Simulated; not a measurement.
# CH5AlBrN: a spread of methods and bases, part 2 of 2

Gaussian basis; the settings change from run to run.

## Step 7: B97M-V/ANO-RCC-VTZP

Options: atoms shaken by 0.08 Å, a grid of angular degree 23.

The input, in.yaml:

```yaml
crystal:
  periodic: [false, false, false]
  atoms:
    - {symbol: N, position_ang: [-0.521698, 1.492992, -0.527250]}
    - {symbol: Al, position_ang: [0.565985, 0.439196, -0.121526]}
    - {symbol: C, position_ang: [0.113916, -1.238272, 1.047894]}
    - {symbol: Br, position_ang: [-0.063020, -2.318099, -0.561407]}
    - {symbol: H, position_ang: [-1.489669, 1.611155, -0.424183]}
    - {symbol: H, position_ang: [-0.203350, 2.520238, -1.270087]}
    - {symbol: H, position_ang: [2.129066, 0.514746, -0.499845]}
    - {symbol: H, position_ang: [-1.032260, -1.095240, 1.141531]}
    - {symbol: H, position_ang: [0.594591, -1.487566, 1.526309]}
basis:
  gaussian: {orbitals: ANO-RCC-VTZP, final_grid: {core_spheres: 8, valence_spheres: 7, degree: 23}}
hamiltonian: {xc: {name: B97M-V}}
```

Launch:

```bash
> dft run in.yaml --threads 4 --pin off --events-out ev --progress --plain --max-ram 10444MiB
```

The log of the run, cut to the lines that bear on the results:

```text
Functional definition: B97M-V
  name "B97M-V"
  cite "Mardirossian & Head-Gordon, J. Chem. Phys. 142, 074111 (2015) doi:10.1063/1.4907719"
  cite "Becke, J. Chem. Phys. 107, 8554 (1997) doi:10.1063/1.475007"
  cite "Vydrov & Van Voorhis, J. Chem. Phys. 133, 244103 (2010) doi:10.1063/1.3521275"
  # Of w^i u^j: cxij and so on, Table III.
[...]
  gx(w, u) = cx00 + cx01*u + cx02*u^2 + (cx10 + cx11*u)*w
  gss(w, u) = css00 + css02*u^2 + css10*w + (css32*w^3 + css42*w^4)*u^2
  gos(w, u) = cos00 + cos01*u + cos03*u^3 + cos10*w + cos32*w^3*u^2
[...]
      + integral(e_c_pw_mod_opposite_spin*gos(b97_w_opposite, b97_u_opposite)) + vv10(b, c)
1518 factors; their error is unknown
[...]
mean field -80116.39651136 eV, -2944.2232669486 hartree, gradient 2.7e-5 eV, S^2 0.000000; 0 other end points of the search recorded, 0 dependent functions left out
reference -80116.39661970 eV, -2944.2232709298 hartree; 33, 33 occupied and 174, 174 virtual orbitals, 1518 factors
Total energy: -80116.39661970 eV, -2944.2232709298 hartree
Relativity: scalar
```

It took 3.4 s on 4 threads, shared host.

## Step 8: wB97X-V/def2-SVP

Set apart from the defaults: atoms shaken by 0.15 Å.

The input, in.yaml:

```yaml
crystal:
  periodic: [false, false, false]
  atoms:
    - {symbol: N, position_ang: [-0.660003, 1.581789, -0.502877]}
    - {symbol: Al, position_ang: [0.616196, 0.429661, 0.280737]}
    - {symbol: C, position_ang: [0.308207, -1.190447, 0.692034]}
    - {symbol: Br, position_ang: [-0.164394, -2.194674, -0.712406]}
    - {symbol: H, position_ang: [-1.679876, 1.554489, -0.394041]}
    - {symbol: H, position_ang: [-0.359176, 2.451087, -1.389138]}
    - {symbol: H, position_ang: [2.046202, 0.440624, -0.774327]}
    - {symbol: H, position_ang: [-1.101116, -0.980225, 1.467522]}
    - {symbol: H, position_ang: [0.722573, -1.756349, 1.566300]}
basis:
  gaussian: {orbitals: def2-SVP}
hamiltonian: {xc: {name: wB97X-V}}
output: {forces: true}
```

Launched as before.

The log of the run, cut to the lines that bear on the results:

```text
Functional definition: wB97X-V
  name "wB97X-V"
  cite "Mardirossian & Head-Gordon, Phys. Chem. Chem. Phys. 16, 9904 (2014) doi:10.1039/C3CP54374A"
  cite "Becke, J. Chem. Phys. 107, 8554 (1997) doi:10.1063/1.475007"
  cite "Vydrov & Van Voorhis, J. Chem. Phys. 133, 244103 (2010) doi:10.1063/1.3521275"
[...]
      + integral(e_c_pw_opposite_spin*poly(b97_u_opposite, cos0, cos1)) + vv10(b, c)
1014 factors; integrals over basis functions are off by at most 1.3e-3 eV
277 factors; integrals over basis functions are off by at most 9.2e-6 eV
[...]
mean field -79227.03809211 eV, -2911.5399478698 hartree, gradient 4.0e-5 eV, S^2 0.000000; 0 other end points of the search recorded, 0 dependent functions left out
[...]
reference -79227.03809024 eV, -2911.5399478011 hartree; 33, 33 occupied and 70, 70 virtual orbitals, 1014 factors
Total energy: -79227.03809024 eV, -2911.5399478011 hartree
Atom 0 at    -0.660003     1.581789    -0.502877 Å, force     2.206802     2.374764    -2.382347 eV/Å
Atom 1 at     0.616196     0.429661     0.280737 Å, force     1.304583     7.300410    -5.495509 eV/Å
Atom 2 at     0.308207    -1.190447     0.692034 Å, force    -4.870329    -4.495831     7.771967 eV/Å
Atom 3 at    -0.164394    -2.194674    -0.712406 Å, force    -0.388459    -1.940566    -2.581262 eV/Å
Atom 4 at    -1.679876     1.554489    -0.394041 Å, force     0.391307     0.211359    -0.059016 eV/Å
Atom 5 at    -0.359176     2.451087    -1.389138 Å, force    -1.281456    -3.865190     4.039518 eV/Å
Atom 6 at     2.046202     0.440624    -0.774327 Å, force    -0.946881     0.457816     1.378383 eV/Å
Atom 7 at    -1.101116    -0.980225     1.467522 Å, force     3.446399    -0.179548    -1.783118 eV/Å
Atom 8 at     0.722573    -1.756349     1.566300 Å, force     0.138033     0.136786    -0.888615 eV/Å
Dipole moment:    -0.209130     0.175346     0.499100 e Å
```

Wall time 2.9 s (4 threads, shared host).

Largest force 10.215 eV/Å, dipole 2.73 D.

## Step 9: B2GP-PLYP/def2-mTZVP

Set apart from the defaults: charge -1, multiplicity 2, atoms shaken by 0.03 Å, relativity set to none.

The input, in.yaml:

```yaml
crystal:
  periodic: [false, false, false]
  atoms:
    - {symbol: N, position_ang: [-0.454783, 1.647209, -0.590841]}
    - {symbol: Al, position_ang: [0.592187, 0.309323, -0.173127]}
    - {symbol: C, position_ang: [-0.024440, -1.186444, 0.868245]}
    - {symbol: Br, position_ang: [0.029869, -2.322599, -0.801279]}
    - {symbol: H, position_ang: [-1.474941, 1.529585, -0.514808]}
    - {symbol: H, position_ang: [-0.261328, 2.389238, -1.167490]}
    - {symbol: H, position_ang: [2.222979, 0.496300, -0.379100]}
    - {symbol: H, position_ang: [-1.081251, -1.261881, 1.214602]}
    - {symbol: H, position_ang: [0.611621, -1.717897, 1.555699]}
basis:
  gaussian: {orbitals: def2-mTZVP}
total_charge: -1
magnetization: {spin_polarized: true, initial_magnetization: 1}
hamiltonian: {xc: {name: B2GP-PLYP}, pseudopotentials: {relativity: none}}
output: {forces: true}
```

Same command.

The log of the run, cut to the lines that bear on the results:

```text
Functional definition: B2GP-PLYP
  name "B2GP-PLYP"
  cite "Karton, Tarnopolsky, Lamère, Schatz & Martin, J. Phys. Chem. A 112, 12868 (2008) doi:10.1021/jp801805p"
  cite "Becke, Phys. Rev. A 38, 3098 (1988) doi:10.1103/PhysRevA.38.3098"
  cite "Lee, Yang & Parr, Phys. Rev. B 37, 785 (1988) doi:10.1103/PhysRevB.37.785"
[...]
1022 factors; integrals over basis functions are off by at most 1.2e-3 eV
[...]
mean field -79222.48544380 eV, -2911.3726411302 hartree, gradient 9.3e-6 eV, S^2 0.756403; 4 other end points of the search recorded, 0 dependent functions left out
16 core orbitals not correlated: weight in the atoms' cores, before any rotation towards them, 1.000 or more for the frozen orbitals, at most 0.000 for the correlated occupied ones
reference -79222.48557065 eV, -2911.3726457921 hartree; 18, 17 occupied and 77, 78 virtual orbitals, 1022 factors
second order -19.14070696 eV of doubles, -0.00000000 eV of singles
[...]
Total energy: -79229.37622516 eV, -2911.6258726745 hartree
Atom 0 at    -0.454783     1.647209    -0.590841 Å, force    -2.246187    -1.190757     0.820204 eV/Å
Atom 1 at     0.592187     0.309323    -0.173127 Å, force     1.569669    -0.861422     1.901151 eV/Å
Atom 2 at    -0.024440    -1.186444     0.868245 Å, force    -1.132232     2.555965     3.323910 eV/Å
Atom 3 at     0.029869    -2.322599    -0.801279 Å, force     0.033440    -2.966363    -4.260042 eV/Å
Atom 4 at    -1.474941     1.529585    -0.514808 Å, force     0.800272     0.139300     0.053004 eV/Å
Atom 5 at    -0.261328     2.389238    -1.167490 Å, force     0.584411     2.021709    -1.690871 eV/Å
Atom 6 at     2.222979     0.496300    -0.379100 Å, force    -0.622290     0.009056    -0.330884 eV/Å
Atom 7 at    -1.081251    -1.261881     1.214602 Å, force     0.742277     0.227066    -0.132934 eV/Å
Atom 8 at     0.611621    -1.717897     1.555699 Å, force     0.270640     0.065447     0.316462 eV/Å
Dipole moment:    -0.412860     0.007866    -0.410286 e Å
```

It took 7 s on 4 threads, shared host.

Largest force 5.191 eV/Å, ⟨S²⟩ 0.756.

## Step 10: wB97X/def2-TZVPD

This run has atoms shaken by 0.08 Å, density fitting with def2-universal-jkfit.

The input, in.yaml:

```yaml
crystal:
  periodic: [false, false, false]
  atoms:
    - {symbol: N, position_ang: [-0.595133, 1.622212, -0.549093]}
    - {symbol: Al, position_ang: [0.665277, 0.309144, -0.178916]}
    - {symbol: C, position_ang: [-0.083514, -1.244850, 0.847933]}
    - {symbol: Br, position_ang: [-0.080976, -2.302935, -0.851669]}
    - {symbol: H, position_ang: [-1.598372, 1.672747, -0.442015]}
    - {symbol: H, position_ang: [-0.379210, 2.440703, -1.157613]}
    - {symbol: H, position_ang: [2.194064, 0.442989, -0.382817]}
    - {symbol: H, position_ang: [-1.060804, -1.216455, 1.129661]}
    - {symbol: H, position_ang: [0.524751, -1.669983, 1.429631]}
basis:
  gaussian: {orbitals: def2-TZVPD, fitting: {mean_field: def2-universal-jkfit}}
hamiltonian: {xc: {name: wB97X}}
```

Same command.

The log of the run, cut to the lines that bear on the results:

```text
Functional definition: wB97X
  name "wB97X"
  cite "Chai & Head-Gordon, J. Chem. Phys. 128, 084106 (2008) doi:10.1063/1.2834918"
  cite "Becke, J. Chem. Phys. 107, 8554 (1997) doi:10.1063/1.475007"
[...]
  # The coefficients of nought are those of the uniform gas.
[...]
      + exact_x_lr(omega)
[...]
      + integral(e_c_pw_opposite_spin*poly(b97_u_opposite, 1, cos1, cos2, cos3, cos4))
636 factors; integrals over basis functions are off by at most 6.6e-1 eV
636 factors; integrals over basis functions are off by at most 1.1e-3 eV
[...]
mean field -79253.36933867 eV, -2912.5076033329 hartree, gradient 4.5e-5 eV, S^2 0.000000; 0 other end points of the search recorded, 0 dependent functions left out
reference -79253.36929173 eV, -2912.5076016078 hartree; 33, 33 occupied and 186, 186 virtual orbitals, 636 factors
Total energy: -79253.36929173 eV, -2912.5076016078 hartree
```

It took 3.9 s on 4 threads, shared host; peak memory 0.69 GiB.

## Step 11: The runs in one table

```csv
level,charge,multiplicity,geometry,functions,energy (eV),time
SVWN5/cc-pVTZ-DK,0,1,relaxed,207,-79988.576,1 s
B3LYP5/x2c-TZVPPall,-1,2,shaken,222,-80133.358,6.5 s
B3LYP5/pcseg-2,0,1,scaled,207,-79249.907,1.7 s
B97M-V/aug-cc-pVTZ,0,1,relaxed,316,-79925.647,11 s
SPW92/cc-pVTZ,0,1,"relaxed, point charge",207,-79791.005,0.95 s
B97M-V/ANO-RCC-VTZP,0,1,shaken,207,-80116.397,3.4 s
wB97X-V/def2-SVP,0,1,shaken,103,-79227.038,2.9 s
B2GP-PLYP/def2-mTZVP,-1,2,shaken,111,-79229.376,7 s
wB97X/def2-TZVPD,0,1,shaken,219,-79253.369,3.9 s
```

## Step 12: What came out

The summary covers parts 1 to 2.

```
                                         quantity                     value
                                             runs                         9
                                         quickest     SPW92/cc-pVTZ, 0.95 s
                                          slowest  B97M-V/aug-cc-pVTZ, 11 s
spread of total energies, same state and geometry                   62.9 eV
```

In words: Run time spans a factor of 11, from SPW92/cc-pVTZ to B97M-V/aug-cc-pVTZ. The jobs differ in tasks and options as well as level. At the PBE0-D4/def2-TZVP geometry and in the same state, runs without warnings or point charges leave forces up to 0.40 eV/Å (B97M-V/aug-cc-pVTZ), against 10.2 eV/Å where the atoms were moved.
